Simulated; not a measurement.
# Mg: what changed settings do, part 2 of 2

The task: vary one input for Mg at random, run each variation, and where one fails, undo its changes one group at a time.

DFT PBE, scalar-relativistic, plane waves, PAW for the reference; the trials change it, as their inputs show.

These settings were drawn at random to show what each does; none of the numbers is a converged property of the crystal.

The input of step 3, to which the differences refer:

```yaml
crystal:
  lattice:
    - [0.0, 2.244256, 2.244256]
    - [2.244256, 0.0, 2.244256]
    - [2.244256, 2.244256, 0.0]
  atoms:
    - { symbol: Mg, position: [0.0, 0.0, 0.0] }
basis:
  ecutwfc: 420
kpoints:
  mp_grid: { grid: [10, 10, 10] }
hamiltonian:
  xc: pbe
scf:
  occupations: { method: gaussian, width: 0.1 }
output:
  forces: true
  stress: true
  eigenvalues: true
```

### Step 9. Trial 6

This is Mg in the fcc structure; at room conditions it is hcp.

Changes to input.yaml since step 3:

```diff
@@ -15,2 +15,4 @@
   occupations: { method: gaussian, width: 0.1 }
+  max_iter: 8
+  convergence: { dr2_threshold: "1e-19 eV" }
 output:
```

Command:

```sh
dft run input.yaml --threads 1 --pin off --max-ram 1331MiB --backend cpu --events-out ev --progress --plain --runs-dir out
```

What it wrote:

```text
Warning: RAYON_NUM_THREADS=1 ignored (pool sized by the plan → 1); use --threads N
Engine: dft, x86_64-unknown-linux-gnu
Pseudopotentials: kind: paw
Pseudopotential: Mg, paw, valence charge 10, recommended cutoff 420 eV (normal), Mg.paw
Functional definition: PBE
  parameter kappa = 0.804
  parameter beta = 0.06672455060314922
  exchange = pbe_x(kappa = kappa, mu = beta*pi^2/3)
  correlation = pbe_c(beta = beta)
Crystal: 1 atoms, lattice volume = 22.607 Å³
Basis set: ecut = 420 eV, 459 PW (Γ), exchange–correlation on 48×48×48 points (8 copies of the dense FFT grid, shifted against one another)
Bands: 9, of which v1, the nominal top of the filled ones, is band 5 counted from 1 (4 counted from 0)
Symmetry: 48 space group operations
Space group: Fm-3m (ITA 225), of the structure as read, at distance tolerance 2.8e-5 Å
k-points: 47 of 1000
Non-local potential: Mg, projectors of the file, l = 0: 3, l = 1: 2, l = 2: 1
PAW form: soft (Blöchl's): semilocal exchange-correlation on the pseudo side does not see the compensation charge
PAW one-centre angular grid: Mg, 110 points (default); XC on 64 Gauss nodes
Initial density: superposition of atomic densities (neutral atoms: chi_scale 0, normalization atom), corrected by the library's trained network
Initial wavefunctions: pseudopotential atomic-orbital guess
Functional: x = pbe(κ = 0.804, μ = 0.2195149727645171), c = pbe(β = 0.06672455060314922)
SCF iter   1: F=—  HF=-1923.790572 eV  |F-HF|=—  |Δ(HF+E_count)|=         —  Δρ=4.25e-4  dr2=1.42e-5  ethr=1.77e-3  ⟨swp⟩=5.4  Hψ=2958  notcnv=0
preconditioner: auto → none  [insulator: Δε(μ)=0.120 eV  Ē_g=9.986 eV  σ=0.100 eV  W_gap=0.57  n_scr=0 (ndim 8)  ℏωp=11.0 eV  f_vac=0.000  D(μ)=0.47/eV (n_scr^D=0)  ε∞_Penn≈2.2]
SCF iter   2: F=—  HF=-1923.790683 eV  |F-HF|=—  |Δ(HF+E_count)|=   1.11e-4  Δρ=2.47e-4  dr2=5.82e-6  ethr=1.42e-7  ⟨swp⟩=2.7  Hψ=1072  notcnv=0
SCF iter   3: F=—  HF=-1923.790690 eV  |F-HF|=—  |Δ(HF+E_count)|=   7.64e-6  Δρ=6.40e-5  dr2=3.82e-7  ethr=5.82e-8  ⟨swp⟩=2.0  Hψ=610  notcnv=0
SCF iter   4: F=—  HF=-1923.790690 eV  |F-HF|=—  |Δ(HF+E_count)|=   6.97e-7  Δρ=1.80e-5  dr2=3.10e-8  ethr=3.82e-9  ⟨swp⟩=2.0  Hψ=645  notcnv=0
SCF iter   5: F=—  HF=-1923.790690 eV  |F-HF|=—  |Δ(HF+E_count)|=   2.35e-8  Δρ=5.56e-6  dr2=3.81e-9  ethr=3.10e-10  ⟨swp⟩=2.1  Hψ=602  notcnv=0
SCF iter   6: F=—  HF=-1923.790690 eV  |F-HF|=—  |Δ(HF+E_count)|=   1.71e-9  Δρ=8.01e-7  dr2=8.80e-11  ethr=3.81e-11  ⟨swp⟩=1.0  Hψ=1215  notcnv=0
SCF iter   7: F=—  HF=-1923.790690 eV  |F-HF|=—  |Δ(HF+E_count)|=  4.05e-11  Δρ=3.38e-7  dr2=1.49e-11  ethr=1.00e-12  ⟨swp⟩=1.0  Hψ=1215  notcnv=0
SCF iter   8: F=—  HF=-1923.790690 eV  |F-HF|=—  |Δ(HF+E_count)|=  7.28e-12  Δρ=8.97e-8  dr2=1.05e-12  ethr=1.00e-12  ⟨swp⟩=1.0  Hψ=1198  notcnv=0
Error: did not converge after 8 iterations: onsite_residual = 1.07e-12 (threshold 1.00e-19), under the density mixer `msr1`, which `scf.mixing.algorithm: auto` chose by the deck's other keys (type `scf.mixing.algorithm: msr1` to keep it); raise `scf.max_iter`, which need not help a stalled SCF, or adjust the mixing (`scf.mixing`) or, under a smearing, its width (`scf.occupations.width`, in either direction: another width is another result); this SCF holds its density and magnetisation to the symmetry operations that it keeps, and cannot end on a state that breaks one of them: if the state sought breaks one, re-run with `crystal.symmetry.detect: false`, without `crystal.symmetry.time_reversal: true`, on a non-collinear deck whose state breaks time reversal, with `crystal.symmetry.time_reversal: false` beside it (there exact exchange or a DFT+U term alone can polarise the run; a magnetic state wants starting moments), where the deck allows it (that run may end on another state, and need not converge either); this run sums exchange and correlation on more points than the dense box has (`basis.xc_grid`), where a deck that converges on the dense box may not converge: try another level (where the key is left out runs that use forces, runs that use the stress, dielectric runs by a finite field, finite-displacement phonons, runs of phonons.displacement_patterns under a GGA or a meta-GGA, phonons by method: dfpt, dielectric runs by the response, runs on support functions, runs on PAW files under a meta-GGA or a hybrid on one, runs at kind: all_electron or under a hybrid on a GGA, runs under a text's formulas of a gradient, and runs on PAW files that evaluate rPW86 or Becke's exchange or LYP's correlation can take a finer level, which can go by the root key accuracy; a number is taken as typed), or, where it is served, `1`, the dense box, on which forces and the stress change with where the atoms sit on the grid; a lower level also moves a field's Born charges, by the response (dielectric, § Limitations, in the input reference) or by a finite field; under a meta-GGA, try another mixer (`scf.mixing.algorithm: anderson` or `broyden`); mind that the stability of the state on which such a run converges can go unchecked at the default of `scf.lower_state_search`; see `basis.xc_grid`, Limitations — the other mixer that `auto` picks from is left to try (`scf.mixing.algorithm: broyden`); it can need more iterations, either can converge an SCF that the other leaves open, and the two can end on different states; the input reference at `scf.mixing.algorithm` says more, and from which start to try it
```

Wall time 1.6 s (1 thread of an x86-64 CPU, shared host); peak memory 0.24 GiB.

The run stops unconverged after 8 SCF iterations.

With the SCF limits set back no drawn change is left, and the reference run shows that this converges.

### Step 10. Trial 7

Changes to input.yaml since step 3:

```diff
@@ -10,3 +10,3 @@
 kpoints:
-  mp_grid: { grid: [10, 10, 10] }
+  mp_grid: { grid: [11, 8, 4] }
 hamiltonian:
@@ -14,3 +14,6 @@
 scf:
-  occupations: { method: gaussian, width: 0.1 }
+  occupations: { method: fermi_dirac, width: 0.03 }
+  mixing: { algorithm: broyden, ndim: 6, preconditioner: ldos }
+  initial_density: { chi_scale: 0, normalization: atom }
+  max_iter: 93
 output:
```

Command:

```sh
dft run input.yaml --threads 1 --pin off --max-ram 1331MiB --backend cpu --events-out ev --progress --plain --runs-dir out
```

What it wrote (excerpt; [...] marks lines left out):

```text
Warning: crystal.symmetry: narrowed to the stabiliser of the k-point mesh — unitary ops 48 → 2; excluded 46 operations that carry a point of the 11×8×4 mesh (shift [0, 0, 0]) off the mesh (the run samples exactly the mesh kpoints.mp_grid names, as under crystal.symmetry.detect: false, and [...]
Warning: RAYON_NUM_THREADS=1 ignored (pool sized by the plan → 1); use --threads N
[...]
Pseudopotentials: kind: paw
Pseudopotential: Mg, paw, valence charge 10, recommended cutoff 420 eV (normal), Mg.paw
Functional definition: PBE
[...]
Crystal: 1 atoms, lattice volume = 22.607 Å³
Basis set: ecut = 420 eV, 459 PW (Γ), exchange–correlation on 48×48×48 points (8 copies of the dense FFT grid, shifted against one another)
Bands: 9, of which v1, the nominal top of the filled ones, is band 5 counted from 1 (4 counted from 0)
Symmetry: 2 space group operations
k-points: 178 of 352
[...]
SCF iter   1: F=—  HF=-1923.836904 eV  |F-HF|=—  |Δ(HF+E_count)|=         —  Δρ=1.25e-2  dr2=4.79e-2  ethr=3.10e-3  ⟨swp⟩=6.0  Hψ=11415  notcnv=0
[...]
SCF iter   6: F=-1923.830221 eV  HF=-1923.830221 eV  |F-HF|=1.07e-10  |Δ(HF+E_count)|=   1.26e-8  Δρ=9.58e-7  dr2=7.99e-11  ethr=1.60e-10  ⟨swp⟩=1.9  Hψ=4963  notcnv=0
[...]
SCF converged after 6 iterations
Stability not checked: this state was not tested for a lower state beside it, because the mixer in use, unlike msr1, does not test its closes by its own steps (another_mixer; see scf.mixing.algorithm and scf.lower_state_search)
Free energy (F): -1923.830221 eV
[...]
E sigma→0 (E₀):  -1923.829742 eV
Entropy (-TS):   -0.000959 eV (-0.959 meV/atom)
Fermi energy:    5.685656 eV
[...]
--- Forces (eV/Å), atoms counted from 1 ---
  atom   1  Mg     0.00000000     0.00000000     0.00000000
[...]
--- Stress (GPa, compression-positive) ---
       -0.646102       0.198707       0.436779
        0.198707       1.532105      -0.044539
        0.436779      -0.044539       1.552912
  P = ⅓ Tr σ = 0.8130 GPa (8.130 kbar)
--- Band table (eV; the first three rows and the last of 178) ---
  k-point 0: bands = ["-70.1855", "-36.9233", "-36.9219", "-36.9211", "-1.2203", "18.2048", "18.2051", "18.2052", "20.2400"]
[...]
```

Run time: 5.9 s. Hardware: 1 thread of an x86-64 CPU, shared host; peak memory 0.29 GiB.

The run converges in 6 SCF iterations on 178 irreducible k-points: energy 40.2 meV per atom below the reference, pressure 0.81 GPa, no gap on the mesh. It warns that the mesh lowers the symmetry.

### Step 11. Trial 8

Contents of input.yaml:

```yaml
crystal:
  lattice:
    - [0.0, 2.3914842135, 2.3914842135]
    - [2.3914842135, 0.0, 2.3914842135]
    - [2.3914842135, 2.3914842135, 0.0]
  atoms:
    - { symbol: Mg, position: [0.0, 0.0, 0.0] }
  symmetry: { tolerance: 0.01 }
total_charge: 0.5
basis:
  ecutwfc: "48 Ry"
  xc_grid: 1
kpoints:
  mp_grid: { grid: [2, 2, 2] }
hamiltonian:
  xc: revpbe
scf:
  occupations: { method: fermi_dirac, width: 0.0073 }
  convergence: { dr2_threshold: "1e-6 eV" }
output:
  forces: true
  stress: true
  eigenvalues: true
```

Command:

```sh
dft run input.yaml --threads 1 --pin off --max-ram 1331MiB --backend cpu --events-out ev --progress --plain --runs-dir out
```

What it wrote (excerpt; [...] marks lines left out):

```text
Warning: scf.convergence.dr2_threshold = 1e-6 eV is looser than this run's default, which is 1e-7 eV or tighter. The error in the forces grows as the threshold's square root, so leave the key out unless less accurate forces are enough
Warning: output.stress: scf.convergence.dr2_threshold = 1e-6 eV is looser than the 1e-10 eV advised for a printed stress (1e-10 eV for each atom of the cell: 1). What an SCF threshold leaves in a stress goes as its square root, and in the free energy as the threshold itself, and one [...]
Warning: RAYON_NUM_THREADS=1 ignored (pool sized by the plan → 1); use --threads N
[...]
Pseudopotentials: kind: paw
Pseudopotential: Mg, paw, valence charge 10, recommended cutoff 420 eV (normal), Mg.paw
Functional definition: revPBE
[...]
Crystal: 1 atoms, lattice volume = 27.355 Å³
Basis set: ecut = 653.073269903712 eV, 1037 PW (Γ)
Bands: 9, of which v1, the nominal top of the filled ones, is band 5 counted from 1 (4 counted from 0)
Symmetry: 48 space group operations
Space group: Fm-3m (ITA 225), of the structure as read, at distance tolerance 3.0e-2 Å
k-points: 3 of 8
[...]
SCF iter   1: F=—  HF=-1927.472484 eV  |F-HF|=—  |Δ(HF+E_count)|=         —  Δρ=1.23e-1  dr2=2.79e0  ethr=1.77e-3  ⟨swp⟩=5.3  Hψ=206  notcnv=0
[...]
SCF iter   6: F=-1926.536913 eV  HF=-1926.536913 eV  |F-HF|=3.92e-9  |Δ(HF+E_count)|=   6.90e-6  Δρ=3.62e-6  dr2=2.90e-9  ethr=1.05e-8  ⟨swp⟩=8.3  Hψ=177  notcnv=0
[...]
SCF converged after 6 iterations
Free energy (F): -1926.536913 eV
[...]
E sigma→0 (E₀):  -1926.534861 eV
Entropy (-TS):   -0.004105 eV (-4.105 meV/atom)
Fermi energy:    3.668738 eV
[...]
--- Forces (eV/Å), atoms counted from 1 ---
  atom   1  Mg     0.00000000    -0.00000000     0.00000000
[...]
--- Stress (GPa, compression-positive) ---
        4.408837       0.000000       0.000000
       -0.000000       4.408837       0.000000
        0.000000       0.000000       4.408837
  P = ⅓ Tr σ = 4.4088 GPa (44.088 kbar)
--- Band table (eV) ---
  k-point 0: bands = ["-72.0623", "-38.6737", "-38.6737", "-38.6737", "-1.2478", "16.2669", "16.2669", "16.2669", "17.3923"]
[...]
```

Wall time 1.7 s (1 thread of an x86-64 CPU, shared host); peak memory 0.27 GiB.

The run converges in 6 SCF iterations on 3 irreducible k-points: pressure 4.41 GPa (with the neutralising background of the charged cell), no gap on the mesh. It warns that the SCF threshold is loose for the forces; that the typed SCF threshold is loose for the stress.

### Step 12. Summary of the trials

What follows sums up all 2 parts.

| trial | keys drawn | first outcome | set back | last run, energy against the reference (per atom) | its CPU time |
| --- | --- | --- | --- | --- | --- |
| 1 | the structure, the dispersion correction, the wavefunction cutoff, the k-points, the density cutoff, the search for lower states, the solver | converged | none | n/a | 1.7 s |
| 2 | the wavefunction cutoff, the outputs asked, the solver | converged | none | 0.00 meV | 2.1 s |
| 3 | the structure, the dispersion correction, the SCF limits, the k-points, the outputs asked, the solver, the spin settings | converged | none | n/a | 2.4 s |
| 4 | the wavefunction cutoff, the occupations, the outputs asked, the task, the functional | converged | none | n/a | 2.2 s |
| 5 | the structure, the k-points, the occupations | converged | none | 1.16 eV | 0.75 s |
| 6 | the SCF limits | not converged | the SCF limits | n/a | 1.5 s |
| 7 | the k-points, the mixing, the occupations | converged | none | -40.2 meV | 5.2 s |
| 8 | the structure, the charge, the wavefunction cutoff, the SCF limits, the k-points, the occupations, the symmetry keys, the functional, the grid and accuracy keys | converged | none | n/a | 1.1 s |

Of the 8 drawn inputs in this table 7 converged at once. Energies (at zero smearing) are compared only where functional, U, dispersion, potentials, charge, fields and number of atoms are the reference's. The inputs are trials, many of them unsound on purpose. Their numbers show the effect of the settings and aren't properties of the material.
